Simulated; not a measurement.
# Li: stress in a strained cell

Li is deformed so: equal xx and yy strain of -1 %. What stress and forces result, by LAPW, PAW and all-electron datasets made for the crystal?

Method: DFT PBEsol, scalar-relativistic.

## Step 1: Starting point

The structure is trigonal, space group R-3m (No. 166). Conventional cell: a = 3.101 Å, b = 3.101 Å, c = 22.765 Å, α = 90.00°, β = 90.00°, γ = 120.00°. Li (site symmetry -3m) is surrounded by 12 Li at 3.10 Å. Around Li (site symmetry 3m) lie 12 Li at 3.09 to 3.10 Å.

Coordinates:

```cif
data_structure
_symmetry_space_group_name_H-M 'P 1'
_symmetry_Int_Tables_number 1
_cell_length_a 7.7966
_cell_length_b 7.7966
_cell_length_c 7.7966
_cell_angle_alpha 22.941
_cell_angle_beta 22.941
_cell_angle_gamma 22.941
_cell_volume 63.19
loop_
_atom_site_label
_atom_site_type_symbol
_atom_site_fract_x
_atom_site_fract_y
_atom_site_fract_z
_atom_site_occupancy
Li1 Li 0.00000 0.00000 0.00000 1
Li2 Li 0.22200 0.22200 0.22200 1
Li3 Li 0.77800 0.77800 0.77800 1
```

Atoms are numbered in the order of the input: Li1, Li2, Li3.

## Step 2: After the deformation

Space group R-3m before, R-3m after.

## Step 3: All-electron LAPW

input.yaml reads:

```yaml
crystal:
  lattice:
    - [1.534993976, 0.8862291852, 7.5883]
    - [-1.534993976, 0.8862291852, 7.5883]
    - [0.0, -1.7724583706, 7.5883]
  atoms:
    - { symbol: Li, position: [0.0, 0.0, 0.0] }
    - { symbol: Li, position: [0.222, 0.222, 0.222] }
    - { symbol: Li, position: [0.778, 0.778, 0.778] }
kpoints:
  mp_grid: { grid: [12, 12, 12] }
  band_path:
    path:
      - [0.0, 0.0, 0.0]
      - [0.5, 0.5, 0.5]
      - [0.8242402357, 0.1757597643, 0.5]
      - [0.5, -0.1757597643, 0.1757597643]
      - [0.5, 0.0, 0.0]
      - [0.0, 0.0, 0.0]
      - [0.3378798821, -0.3378798821, 0.0]
      - [0.6621201179, 0.0, 0.3378798821]
      - [0.5, 0.0, 0.5]
    npoints: 5
scf:
  occupations: { method: fermi_dirac, width: 0.05 }
hamiltonian:
  xc: pbesol
  pseudopotentials: { kind: all_electron, lapw: { basis_error: 0.001 } }
output:
  forces: true
  stress: true
  eigenvalues: true
```

Started as:

```console
$ dft run input.yaml --threads 1 --pin off --max-ram 6144MiB --backend cpu --events-out ev --progress --plain --runs-dir out
```

Standard output (excerpt; [...] marks lines left out):

```text
LAPW: plane waves up to 4.132 Å⁻¹, error target 1.0e-3 eV per atom; small_component_spin mean_spin; Li in spheres of 1.535 Å, 3 of its electrons in bands, Dirac shells []
[...]
Pseudopotentials: kind: all_electron
Pseudopotential: Li, LAPW, valence charge 3, Koelling and Harmon's equation, gaussian nucleus
Functional definition: PBEsol
[...]
Crystal: 3 atoms, lattice volume = 61.937 Å³
Basis set: ecut = 65.04616094923739 eV, 63 PW (Γ), FFT grids on a1−a3, a2−a3, a3, exchange–correlation at level 2
Bands: 9, of which v1, the nominal top of the filled ones, is band 5 counted from 1 (4 counted from 0)
Symmetry: 12 space group operations
Space group: R-3m (ITA 166), of the structure as read, at distance tolerance 4.0e-5 Å
k-points: 189 of 1728
[...]
SCF iter   1: F=—  HF=-609.012167 eV  |F-HF|=—  |Δ(HF+E_count)|=         —  Δρ=1.66e-3  dr2=2.41e-3  ethr=2.72e-5  ⟨swp⟩=4.4  Hψ=14978  notcnv=0
[...]
the basis was enlarged: its passes take 4.5 MiB over the memory plan, 1 of 1 planned eigensolver slots
[...]
SCF iter   6: F=-609.008601 eV  HF=-609.008601 eV  |F-HF|=9.66e-11  |Δ(HF+E_count)|=   4.47e-8  Δρ=3.74e-7  dr2=2.45e-10  ethr=5.55e-9  ⟨swp⟩=2.0  Hψ=5318  notcnv=0
[...]
NSCF: frozen V_eff on 41 k-points
SCF converged after 6 iterations
Free energy (F): -609.008601 eV
[...]
E sigma→0 (E₀):  -609.002751 eV
Entropy (-TS):   -0.011700 eV (-3.900 meV/atom)
Fermi energy:    0.828147 eV
[...]
--- Forces (eV/Å), atoms counted from 1 ---
  atom   1  Li     0.00000000     0.00000000     0.00000000
  atom   2  Li     0.00000000    -0.00000000     0.00920204
  atom   3  Li     0.00000000     0.00000000    -0.00920204
[...]
--- Stress (GPa, compression-positive) ---
       -0.109927      -0.000000      -0.000000
       -0.000000      -0.109927       0.000000
       -0.000000       0.000000      -0.638058
  P = ⅓ Tr σ = -0.2860 GPa (-2.860 kbar)
--- Band table (eV; the first three rows and the last of 189) ---
  k-point 0: bands = ["-45.1384", "-45.1254", "-45.1204", "-2.6882", "-0.7662", "-0.7656", "6.3425", "6.3690", "13.6531"]
[...]
```

Wall time 11 s (1 thread of Arm Neoverse N1, shared host); peak memory 0.25 GiB.

In short: pressure -0.29 GPa; no gap; largest force 0.009 eV/Å.

## Step 4: PAW on the default files

input.yaml reads:

```yaml
crystal:
  lattice:
    - [1.534993976, 0.8862291852, 7.5883]
    - [-1.534993976, 0.8862291852, 7.5883]
    - [0.0, -1.7724583706, 7.5883]
  atoms:
    - { symbol: Li, position: [0.0, 0.0, 0.0] }
    - { symbol: Li, position: [0.222, 0.222, 0.222] }
    - { symbol: Li, position: [0.778, 0.778, 0.778] }
kpoints:
  mp_grid: { grid: [12, 12, 12] }
scf:
  occupations: { method: fermi_dirac, width: 0.05 }
hamiltonian:
  xc: pbesol
  pseudopotentials: { kind: paw }
output:
  forces: true
  stress: true
  eigenvalues: true
  efg: { contact_densities: true }
  write_density: true
  write_potential: true
  elf: true
  volumetric_format: npy
```

Started as:

```console
$ dft run input.yaml --threads 1 --pin off --max-ram 6144MiB --backend cpu --events-out ev --progress --plain --runs-dir out
```

Standard output:

```text
basis.fft_grid_basis auto: the FFT boxes are laid along the combinations [[1, -1, 0], [0, 1, 0], [0, -1, 1]] of the cell's own vectors, 3.070, 7.793 and 3.070 Å long. The dense box has 24×54×24 points. Along the cell's own vectors, as sized, it would have 54×54×54, 5.06 times as many. Of the 12 symmetry operations that the crystal satisfies within crystal.symmetry.tolerance (time reversal apart; of a slab, those that keep its plane) the dense box along the cell's own vectors carries 12, and the one as laid loses 8 of those. basis.fft_grid_basis: typed keeps the cell's own vectors: state it where this run's energies or levels are differenced outside the engine with another run's, or held beside a run that keeps those vectors. Those combinations have planes normal to reciprocal vector 3, as the cell's own vectors have. Each planar average written beside output.write_density, output.write_potential has a row for each plane of the box: 24. The volumetric files lie along those combinations, not along the cell's own vectors: a cube or XSF file states them, and fields.json those of NumPy files.
Engine: dft
Pseudopotentials: kind: paw
Pseudopotential: Li, paw, valence charge 3, recommended cutoff 420 eV (normal)
[... 1 set-up line as earlier in the session ...]
  exchange = pbesol_x
  correlation = pbesol_c
Crystal: 3 atoms, lattice volume = 61.937 Å³
Basis set: ecut = 420 eV, 1195 PW (Γ), FFT grids on a1−a2, a2, −a2+a3, exchange–correlation on 48×108×48 points (8 copies of the dense FFT grid, shifted against one another)
Bands: 9, of which v1, the nominal top of the filled ones, is band 5 counted from 1 (4 counted from 0)
[... 2 set-up lines as earlier in the session ...]
k-points: 189 of 1728
Non-local potential: Li, projectors of the file, l = 0: 3, l = 1: 2, l = 2: 1
PAW form: soft (Blöchl's): semilocal exchange-correlation on the pseudo side does not see the compensation charge
PAW one-centre angular grid: Li, 110 points (default); XC on 64 Gauss nodes
Initial density: superposition of atomic densities (neutral atoms: chi_scale 0, normalization atom), corrected by the library's trained network
Initial wavefunctions: pseudopotential atomic-orbital guess
Functional: x = pbesol(κ = 0.804, μ = 0.12345679012345678), c = pbesol(β = 0.046)
SCF iter   1: F=—  HF=-609.006737 eV  |F-HF|=—  |Δ(HF+E_count)|=         —  Δρ=1.47e-3  dr2=4.62e-4  ethr=1.77e-3  ⟨swp⟩=4.1  Hψ=9754  notcnv=0
preconditioner: auto → none  [metal: Δε(μ)=0.010 eV  Ē_g=5.302 eV  σ=0.050 eV  W_gap=0.05  n_scr=4 (ndim 8)  ℏωp=8.2 eV  f_vac=0.000  D(μ)=1.41/eV (n_scr^D=4)  sad-step TF]
SCF iter   2: F=—  HF=-609.005114 eV  |F-HF|=—  |Δ(HF+E_count)|=   1.62e-3  Δρ=6.68e-4  dr2=1.14e-4  ethr=5.13e-6  ⟨swp⟩=2.2  Hψ=4006  notcnv=0
SCF iter   3: F=—  HF=-609.004819 eV  |F-HF|=—  |Δ(HF+E_count)|=   2.95e-4  Δρ=5.07e-5  dr2=7.44e-6  ethr=1.27e-6  ⟨swp⟩=2.0  Hψ=2555  notcnv=0
SCF iter   4: F=—  HF=-609.004817 eV  |F-HF|=—  |Δ(HF+E_count)|=   1.62e-6  Δρ=8.51e-5  dr2=5.64e-5  ethr=8.26e-8  ⟨swp⟩=1.6  Hψ=1867  notcnv=0
iter 5 did not close the SCF: its close was put off for the readings that it lacked (scf_convergence_deferred on its scf_iter line)
SCF iter   5: F=-609.004809 eV  HF=-609.004809 eV  |F-HF|=3.65e-9  |Δ(HF+E_count)|=   7.97e-6  Δρ=2.45e-6  dr2=2.86e-9  ethr=8.26e-8  ⟨swp⟩=1.1  Hψ=1723  notcnv=0
SCF iter   6: F=-609.004809 eV  HF=-609.004809 eV  |F-HF|=2.02e-11  |Δ(HF+E_count)|=  9.22e-10  Δρ=3.34e-7  dr2=9.37e-11  ethr=3.17e-11  ⟨swp⟩=3.6  Hψ=7095  notcnv=0
SCF 1 converged in 6 iterations: F = -609.004809 eV  dr2 = 9.37e-11
SCF converged after 6 iterations
Free energy (F): -609.004809 eV
Harris-Foulkes:  -609.004809 eV  (|F-HF|=2.02e-11)
Internal energy: -608.993109 eV  (E = F + TS)
E sigma→0 (E₀):  -608.998959 eV
Entropy (-TS):   -0.011700 eV (-3.900 meV/atom)
Fermi energy:    0.940476 eV
--- Per-component energies (eV) ---
  E_band       = -271.168828
  E_kinetic    = 63.314466
  E_local      = -397.634976  (includes V_loc(G=0)·N_el)
  E_nonlocal   = -99.613971
  E_hartree    = 117.943586
  E_xc         = -29.579511
  E_vxc        = -38.293509  (∫ρ·V_xc dr)
  E_paw        = -58.764111  (= ΣΔE_a)
  E_vpaw       = -34.827955  (= ΣTr[D̂ρ^β])
  E_aug_tail   = 0.000024  (compensation charges beyond the density's cutoff)
  E_ewald      = -204.658616
  E_smearing   = -0.011700  (= −TS)
  E_closure    = 0.000000  (closes the sum)
  Σ components = -609.004809   (vs F -609.004809, Δ=0.00e0)
--- Forces (eV/Å), atoms counted from 1 ---
  atom   1  Li     0.00000000     0.00000000    -0.00000000
  atom   2  Li     0.00000000    -0.00000000     0.00919238
  atom   3  Li     0.00000000     0.00000000    -0.00919238
  max |Σ_I F_I| component: 1.16e-18 eV/Å
--- Stress (GPa, compression-positive) ---
       -0.112864       0.000000       0.000000
        0.000000      -0.112864       0.000000
        0.000000       0.000000      -0.641111
  P = ⅓ Tr σ = -0.2889 GPa (-2.889 kbar)
--- PAW observables at the nuclei: V_zz in 10²¹ V/m², potentials from the cell's mean, atoms counted from 1 ---
  atom   1  Li V_zz =    +0.001316   η = 0.0000   by run symmetry: allowed
            electrostatic potential = -160.804117 V   contact ρ = 93.267113 e/Å³
  atom   2  Li V_zz =    +0.002604   η = 0.0000   by run symmetry: allowed
            electrostatic potential = -160.816043 V   contact ρ = 93.270127 e/Å³
  atom   3  Li V_zz =    +0.002604   η = 0.0000   by run symmetry: allowed
            electrostatic potential = -160.816043 V   contact ρ = 93.270127 e/Å³
--- Band table (eV; the first three rows and the last of 189) ---
  k-point 0: bands = ["-45.0070", "-44.9940", "-44.9890", "-2.5770", "-0.6541", "-0.6535", "6.4538", "6.4802", "13.7592"]
  k-point 1: bands = ["-45.0060", "-44.9933", "-44.9883", "-2.4652", "-0.6382", "-0.4311", "6.3033", "6.7673", "12.4728"]
  k-point 2: bands = ["-45.0032", "-44.9913", "-44.9865", "-2.1293", "-0.3905", "0.0314", "6.2382", "7.1886", "10.3815"]
  k-point 188: bands = ["-45.0053", "-44.9978", "-44.9869", "-2.0918", "-2.0877", "0.9087", "3.7517", "11.1758", "11.2210"]
```

It took 12 s on 1 thread of Arm Neoverse N1, shared host; peak memory 0.37 GiB.

Read from it: pressure -0.29 GPa; no gap; largest force 0.009 eV/Å.

The fields are shown in the conventional cell of this run's space group, carried over from its grid by interpolation.

Density in a lattice plane of the grid's cell (edges 3.07 and 22.76 Å, at 0.000 of the third edge), which holds Li.

Ten even steps from '0' (0.05 e/Å³) to '9' (9.45 e/Å³):
```
000000
000000
000000
100000
000000
000000
000000
000000
000000
000000
000000
000000
000000
000000
000000
100000
000000
000000
000000
910001
```
Columns run along the first of these edges and rows up along the second, over one cell in 6 and 20 even steps from the bottom left corner. Atoms in the plane (fractional): Li at (0.00, 0.00), Li at (1.00, 0.22), Li at (1.00, 0.78).

ELF in the same plane.

Ten even steps from '0' (0.02) to '9' (1.00):
```
235653
641014
654345
502520
203630
654245
651015
665456
650005
766566
650005
665456
651015
654245
203630
502520
654345
641014
235653
950505
```
Columns run along the first of these edges and rows up along the second, over one cell in 6 and 20 even steps from the bottom left corner. Atoms in the plane (fractional): Li at (0.00, 0.00), Li at (1.00, 0.22), Li at (1.00, 0.78).

Both are smooth fields of the valence electrons: close to the nuclei they are not physical.

Outside the cores ELF peaks at 0.71 between the atoms, 2.2 Å from Li.

## Step 5: Datasets made for this crystal

input.yaml, as its differences from that of step 4:

```diff
@@ -15,3 +15,3 @@
   xc: pbesol
-  pseudopotentials: { kind: paw }
+  pseudopotentials: { kind: all_electron, datasets: crystal }
 output:
@@ -21,5 +21 @@
   efg: { contact_densities: true }
-  write_density: true
-  write_potential: true
-  elf: true
-  volumetric_format: npy
```

Started as:

```console
$ dft run input.yaml --threads 1 --pin off --max-ram 6144MiB --backend cpu --events-out ev --progress --plain --runs-dir out
```

Standard output (excerpt; [...] marks lines left out):

```text
[...]
[... 1 set-up line as earlier in the session ...]
Pseudopotential: Li, paw, valence charge 1, recommended cutoff 100 eV (normal), Koelling and Harmon's equation, gaussian nucleus
[... 1 set-up line as earlier in the session ...]
[...]
Crystal: 3 atoms, lattice volume = 61.937 Å³
Basis set: ecut = 100 eV, 151 PW (Γ), FFT grids on a1−a3, a2−a3, a3, exchange–correlation on 30×30×54 points (8 copies of the dense FFT grid, shifted against one another)
Bands: 6, of which v1, the nominal top of the filled ones, is band 2 counted from 1 (1 counted from 0)
[... 2 set-up lines as earlier in the session ...]
k-points: 189 of 1728
[...]
SCF iter   1: F=—  HF=-608.950252 eV  |F-HF|=—  |Δ(HF+E_count)|=         —  Δρ=2.88e-3  dr2=7.02e-3  ethr=2.31e-4  ⟨swp⟩=5.4  Hψ=8813  notcnv=0
[...]
  atom   2  Li     0.00000000    -0.00000000     0.00918957
  atom   3  Li     0.00000000     0.00000000    -0.00918957
[...]
--- Stress (GPa, compression-positive) ---
       -0.114411       0.000000       0.000000
        0.000000      -0.114411       0.000000
       -0.000000       0.000000      -0.642566
  P = ⅓ Tr σ = -0.2905 GPa (-2.905 kbar)
--- PAW observables at the nuclei: V_zz in 10²¹ V/m², potentials from the cell's mean, atoms counted from 1 ---
  atom   1  Li V_zz =    +0.001032   η = 0.0000   by run symmetry: allowed
            electrostatic potential = -160.579896 V   contact ρ = 93.273071 e/Å³
  atom   2  Li V_zz =    +0.002300   η = 0.0000   by run symmetry: allowed
            electrostatic potential = -160.591824 V   contact ρ = 93.276058 e/Å³
  atom   3  Li V_zz =    +0.002300   η = 0.0000   by run symmetry: allowed
            electrostatic potential = -160.591824 V   contact ρ = 93.276058 e/Å³
--- Band table (eV; the first three rows and the last of 189) ---
  k-point 0: bands = ["-2.6883", "-0.7664", "-0.7658", "6.3407"]
[...]
```

Run time: 7.4 s. Hardware: 1 thread of Arm Neoverse N1, shared host; peak memory 0.29 GiB.

Read from it: pressure -0.29 GPa; no gap; largest force 0.009 eV/Å.

## Step 6: Side by side

Stress (GPa, compression positive):

| method | xx | yy | zz | yz | xz | xy |
| --- | --- | --- | --- | --- | --- | --- |
| LAPW | -0.11 | -0.11 | -0.64 | 0.00 | 0.00 | 0.00 |
| PAW | -0.11 | -0.11 | -0.64 | 0.00 | 0.00 | 0.00 |
| crystal datasets | -0.11 | -0.11 | -0.64 | 0.00 | 0.00 | 0.00 |

Forces (eV/Å):

```csv
atom,LAPW x,LAPW y,LAPW z,PAW x,PAW y,PAW z,crystal datasets x,crystal datasets y,crystal datasets z
Li1,0.000,0.000,0.000,0.000,0.000,0.000,0.000,0.000,0.000
Li2,0.000,0.000,0.009,0.000,0.000,0.009,0.000,0.000,0.009
Li3,0.000,0.000,-0.009,0.000,0.000,-0.009,0.000,0.000,-0.009
```

| method | pressure (GPa) | largest force (eV/Å) | SCF cycles, all passes |
| --- | --- | --- | --- |
| LAPW | -0.29 | 0.009 | 6 |
| PAW | -0.29 | 0.009 | 6 |
| crystal datasets | -0.29 | 0.009 | 7 |

## Step 7: Results

| quantity | value |
| --- | --- |
| pressure | LAPW -0.29, PAW -0.29, crystal datasets -0.29 GPa |
| largest shear or deviatoric stress (LAPW) | 0.35 GPa |

**Reading.** The largest part of the stress beyond the pressure is 0.35 GPa in size, in the zz component; the atoms are carried along and not relaxed. No run of the undeformed cell stands beside it, so the pressure holds what the given cell had before the change. PAW: stress within 0.01 GPa of LAPW. Crystal datasets: stress within 0.01 GPa of LAPW.
